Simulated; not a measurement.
# Se: stress in a strained cell, part 2 of 2

Se is deformed so: equal xy, yz and zx engineering shear strains of -2 %. What stress and forces result, by LAPW, PAW and all-electron datasets made for the crystal?

DFT PBEsol; a database cell (COD). «Crystal datasets» are all-electron PAW datasets made for this crystal.

## 5. Datasets made for this crystal

input.yaml

```yaml
crystal:
  lattice:
    - [5.6334372939, 3.2083535009, 1.3867207334]
    - [-5.7285624299, 3.3219734981, 1.5003407306]
    - [0.050835236, -6.5746168991, 1.541928536]
  atoms:
    - { symbol: Se, position: [0.28066, 0.16251, 0.91818] }
    - { symbol: Se, position: [0.91818, 0.28066, 0.16251] }
    - { symbol: Se, position: [0.16251, 0.91818, 0.28066] }
    - { symbol: Se, position: [0.71934, 0.83749, 0.08182] }
    - { symbol: Se, position: [0.08182, 0.71934, 0.83749] }
    - { symbol: Se, position: [0.83749, 0.08182, 0.71934] }
kpoints:
  mp_grid: { grid: [6, 6, 6] }
scf:
  occupations: { method: fermi_dirac, width: 0.01 }
hamiltonian:
  xc: pbesol
  pseudopotentials: { kind: all_electron, datasets: crystal }
output:
  forces: true
  stress: true
  eigenvalues: true
  efg: { contact_densities: true }
```

Started as:

```sh
dft run input.yaml --threads 2 --pin off --max-ram 8192MiB --backend cpu --events-out ev --progress --plain --runs-dir out
```

Log:

```text
hamiltonian.pseudopotentials.datasets: crystal makes datasets for this crystal and solves the spheres of its atoms anew in each pass: cutoff 200.0 eV, the density's 1000.0 eV; for an error of 0.50 meV an atom under PBE, 3.0 meV for the cell; an energy difference from a run of another recipe may be off by several times the error for the cell, under r2SCAN by more, where some 0.1 meV an atom stays at smaller errors; Se in spheres of 1.159 Å, 6 of its electrons in bands, 10 on its site; only band paths and densities of states list, in semicore columns, the levels of the semicore shells that are solved separately: 3d of Se
Engine: dft
Pseudopotentials: kind: all_electron
Pseudopotential: Se, paw, valence charge 16, recommended cutoff 200 eV (normal), Koelling and Harmon's equation, gaussian nucleus
Functional definition: PBEsol
  exchange = pbesol_x
  correlation = pbesol_c
Crystal: 6 atoms, lattice volume = 165.003 Å³
Basis set: ecut = 200 eV, 1055 PW (Γ), exchange–correlation on 72×72×72 points (8 copies of the dense FFT grid, shifted against one another)
Bands: 24, of which v1, the nominal top of the filled ones, is band 18 counted from 1 (17 counted from 0)
Symmetry: 2 space group operations
Space group: P-1 (ITA 2), of the structure as read, at distance tolerance 5.5e-5 Å
k-points: 112 of 216
Non-local potential: Se, projectors of the file, l = 0: 1, l = 1: 1
PAW form: soft (Blöchl's): semilocal exchange-correlation on the pseudo side does not see the compensation charge
PAW one-centre angular grid: Se, 110 points (default); XC on its mesh's 1847 points in the sphere
Initial density: superposition of atomic densities (neutral atoms: chi_scale 0, normalization atom)
Initial wavefunctions: pseudopotential atomic-orbital guess
Functional: x = pbesol(κ = 0.804, μ = 0.12345679012345678), c = pbesol(β = 0.046)
iter 1 solved again at ethr=2.48e-3 eV; its pass at ethr=1.00e-1 eV (dr2=8.93e-1 eV) is discarded
SCF iter   1: F=—  HF=-396484.730626 eV  |F-HF|=—  |Δ(HF+E_count)|=         —  Δρ=2.86e-2  dr2=9.03e-1  ethr=2.48e-3  ⟨swp⟩=3.4  Hψ=15069  notcnv=0
preconditioner: auto → Resta (q_TF=auto, 2.117 Å⁻¹)  ε∞=4.9  [insulator: Δε(μ)=1.222 eV  Ē_g=8.827 eV  σ=0.010 eV  W_gap=1.00  n_scr=24 (ndim 8)  ℏωp=17.3 eV  f_vac=0.000  D(μ)=0.00/eV (n_scr^D=0)  ε∞_Penn≈4.9]
SCF iter   2: F=—  HF=-396484.534711 eV  |F-HF|=—  |Δ(HF+E_count)|=   1.96e-1  Δρ=1.51e-2  dr2=2.71e-1  ethr=2.48e-3  ⟨swp⟩=2.0  Hψ=5376  notcnv=0
iter 3 solved again at ethr=1.09e-5 eV; its pass at ethr=7.52e-4 eV (dr2=3.93e-3 eV) is discarded
SCF iter   3: F=—  HF=-396484.467795 eV  |F-HF|=—  |Δ(HF+E_count)|=   6.69e-2  Δρ=1.58e-3  dr2=4.11e-3  ethr=1.09e-5  ⟨swp⟩=4.0  Hψ=15117  notcnv=0
SCF iter   4: F=—  HF=-396484.468348 eV  |F-HF|=—  |Δ(HF+E_count)|=   5.53e-4  Δρ=7.02e-4  dr2=9.85e-4  ethr=1.09e-5  ⟨swp⟩=2.0  Hψ=5167  notcnv=0
SCF iter   5: F=—  HF=-396484.468652 eV  |F-HF|=—  |Δ(HF+E_count)|=   3.03e-4  Δρ=1.99e-4  dr2=9.54e-5  ethr=2.74e-6  ⟨swp⟩=2.0  Hψ=4913  notcnv=0
SCF iter   6: F=—  HF=-396484.468686 eV  |F-HF|=—  |Δ(HF+E_count)|=   3.44e-5  Δρ=6.13e-5  dr2=1.11e-5  ethr=2.65e-7  ⟨swp⟩=2.1  Hψ=4713  notcnv=0
SCF iter   7: F=—  HF=-396484.468693 eV  |F-HF|=—  |Δ(HF+E_count)|=   6.45e-6  Δρ=1.58e-5  dr2=1.13e-6  ethr=3.08e-8  ⟨swp⟩=2.9  Hψ=4894  notcnv=0
SCF iter   8: F=-396484.468693 eV  HF=-396484.468693 eV  |F-HF|=4.00e-8  |Δ(HF+E_count)|=   1.73e-7  Δρ=4.31e-6  dr2=5.93e-8  ethr=3.13e-9  ⟨swp⟩=3.0  Hψ=5399  notcnv=0
SCF 1 converged in 8 iterations: F = -396484.468679 eV  dr2 = 5.93e-8
  Residual-converged pass: ⟨swp⟩=4.0  Hψ=7469  notcnv=0  max |occ|·‖R‖ = 6.5e-6 eV (tolerance 6.7e-6 eV)  dr2=5.80e-8  dr2_onsite=8.11e-9  max |Δocc| = 0.0e0
SCF converged after 8 iterations
Free energy (F): -396484.468679 eV
Harris-Foulkes:  -396484.468679 eV  (|F-HF|=4.00e-8)
Internal energy: -396484.468679 eV  (E = F + TS)
E sigma→0 (E₀):  -396484.468679 eV
Past the cutoff: the bands carry plane waves up to 1.75 times it, of which those up to 1.5 times it add -0.000878 eV an atom, each by itself; the spheres take 0.000084 eV an atom off the energy for waves past 1.75 times it
By the cutoff:   a pressure is off by up to 0.005 GPa (1.2 times the spheres' own share and the shells' term, over an atom's volume, and 0.004 GPa: a bound that held against runs at twice the plane waves)
Past the cutoffs: a stress includes 0.0010 GPa for waves and charges beyond them, in addition to the slope of what the spheres take
In the spheres:  the bands' charges fall short by 9.3e-8 e at most (sound up to 1e-3), those of shells solved beside the bands by 4.4e-8 e (sound up to 5e-4)
Fermi energy:    7.487982 eV
--- Per-component energies (eV) ---
  The terms above E_closure are by the made datasets' own strengths, without shells solved beside the bands.
--- Forces (eV/Å), atoms counted from 1 ---
  atom   1  Se     0.48182791     0.26177182     0.22465745
  atom   2  Se    -0.16879108    -0.01936101     0.08350330
  atom   3  Se     0.37478225    -0.08894869     0.20801811
  atom   4  Se    -0.48182791    -0.26177182    -0.22465745
  atom   5  Se     0.16879108     0.01936101    -0.08350330
  atom   6  Se    -0.37478225     0.08894869    -0.20801811
  max |Σ_I F_I| component: 1.11e-16 eV/Å
--- Stress (GPa, compression-positive) ---
        0.684379       0.716938       0.884684
        0.716938      -0.512990       0.327581
        0.884684       0.327581       0.289493
  P = ⅓ Tr σ = 0.1536 GPa (1.536 kbar)
  It holds what live shells' own plane waves past their cutoff add
--- PAW observables at the nuclei: V_zz in 10²¹ V/m², potentials from the cell's mean, atoms counted from 1 ---
  atom   1  Se V_zz =   -56.329496   η = 0.2880   by run symmetry: allowed
            electrostatic potential = -4705.627698 V   contact ρ = 262485.519554 e/Å³
  atom   2  Se V_zz =   -57.813485   η = 0.2646   by run symmetry: allowed
            electrostatic potential = -4705.663808 V   contact ρ = 262485.330178 e/Å³
  atom   3  Se V_zz =   -55.920119   η = 0.3050   by run symmetry: allowed
            electrostatic potential = -4705.621154 V   contact ρ = 262485.005023 e/Å³
  atom   4  Se V_zz =   -56.329496   η = 0.2880   by run symmetry: allowed
            electrostatic potential = -4705.627698 V   contact ρ = 262485.519554 e/Å³
  atom   5  Se V_zz =   -57.813485   η = 0.2646   by run symmetry: allowed
            electrostatic potential = -4705.663808 V   contact ρ = 262485.330178 e/Å³
  atom   6  Se V_zz =   -55.920119   η = 0.3050   by run symmetry: allowed
            electrostatic potential = -4705.621154 V   contact ρ = 262485.005023 e/Å³
--- Band table (eV; the first three rows and the last of 112) ---
  k-point 0: bands = ["-8.8499", "-7.2269", "-7.0024", "-4.9461", "-4.8097", "-3.2006", "1.3048", "2.0008", "2.5322", "2.5850", "4.1960", "4.2972", "4.8019", "5.6460", "6.1371", "6.1835", "6.2245", "6.3139", "8.5274", "8.8067", "9.4450"]
  k-point 1: bands = ["-8.7766", "-7.2748", "-7.0075", "-4.8649", "-4.8062", "-3.2391", "1.4158", "1.9356", "2.2976", "2.4426", "3.8502", "4.2815", "4.3867", "5.8895", "5.9623", "6.1819", "6.4930", "6.5711", "8.3888", "8.5949", "9.2538"]
  k-point 2: bands = ["-8.6101", "-7.3823", "-7.0194", "-4.8063", "-4.6882", "-3.3502", "1.4933", "1.7641", "2.2680", "2.4248", "3.0958", "3.9705", "4.1077", "5.5229", "5.9784", "6.1271", "6.5588", "6.6616", "8.5250", "8.7129", "9.1203"]
  k-point 111: bands = ["-8.3499", "-7.4357", "-7.2613", "-4.9961", "-4.8757", "-2.6593", "1.6004", "1.9579", "2.0399", "2.8882", "3.3318", "3.3832", "3.5821", "5.3996", "5.4082", "5.5899", "5.6950", "6.9693", "8.2776", "8.4062", "8.7924"]
```

Wall time 27 s (2 threads of Arm Neoverse V2, shared host); peak memory 1.1 GiB.

This run gives: pressure 0.15 GPa; gap on the k mesh 1.04 eV; largest force 0.593 eV/Å; Vzz Se1 -56.3 (η = 0.29), Se2 -57.8 (η = 0.26), Se3 -55.9 (η = 0.30) (10²¹ V/m²).

## 6. Stress and forces compared

Stress (GPa, compression positive):

| method | xx | yy | zz | yz | xz | xy |
| --- | --- | --- | --- | --- | --- | --- |
| LAPW | 0.69 | -0.51 | 0.29 | 0.33 | 0.88 | 0.72 |
| PAW | 0.69 | -0.51 | 0.30 | 0.33 | 0.88 | 0.72 |
| crystal datasets | 0.68 | -0.51 | 0.29 | 0.33 | 0.88 | 0.72 |

Forces (eV/Å):

| atom | LAPW x | LAPW y | LAPW z | PAW x | PAW y | PAW z | crystal datasets x | crystal datasets y | crystal datasets z |
| --- | --- | --- | --- | --- | --- | --- | --- | --- | --- |
| Se1 | 0.482 | 0.262 | 0.224 | 0.483 | 0.264 | 0.228 | 0.482 | 0.262 | 0.225 |
| Se2 | -0.169 | -0.019 | 0.083 | -0.171 | -0.019 | 0.087 | -0.169 | -0.019 | 0.084 |
| Se3 | 0.375 | -0.089 | 0.208 | 0.376 | -0.091 | 0.211 | 0.375 | -0.089 | 0.208 |
| Se4 | -0.482 | -0.262 | -0.224 | -0.483 | -0.264 | -0.228 | -0.482 | -0.262 | -0.225 |
| Se5 | 0.169 | 0.019 | -0.083 | 0.171 | 0.019 | -0.087 | 0.169 | 0.019 | -0.084 |
| Se6 | -0.375 | 0.089 | -0.208 | -0.376 | 0.091 | -0.211 | -0.375 | 0.089 | -0.208 |

| method | pressure (GPa) | gap on the k mesh (eV) | largest force (eV/Å) | Vzz Se1 (10²¹ V/m²) | Vzz Se2 (10²¹ V/m²) | Vzz Se3 (10²¹ V/m²) | SCF cycles, all passes |
| --- | --- | --- | --- | --- | --- | --- | --- |
| LAPW | 0.16 | 1.04 | 0.592 | – | – | – | 10 |
| PAW | 0.16 | 1.03 | 0.596 | -55.86 | -57.33 | -55.45 | 7 |
| crystal datasets | 0.15 | 1.04 | 0.593 | -56.33 | -57.81 | -55.92 | 8 |

## 7. Summary of results

This closing draws on all 2 parts.

```
                                 quantity                                           value
                                 pressure  LAPW 0.16, PAW 0.16, crystal datasets 0.15 GPa
largest shear or deviatoric stress (LAPW)                                        0.88 GPa
```

The largest part of the stress beyond the pressure is 0.88 GPa in size, in the xz component; the atoms are carried along and not relaxed. No run of the undeformed cell stands beside it, so the pressure holds what the given cell had before the change. PAW: stress within 0.01 GPa of LAPW, forces within 4 meV/Å. Crystal datasets: stress within 0.01 GPa of LAPW, forces within 1 meV/Å.
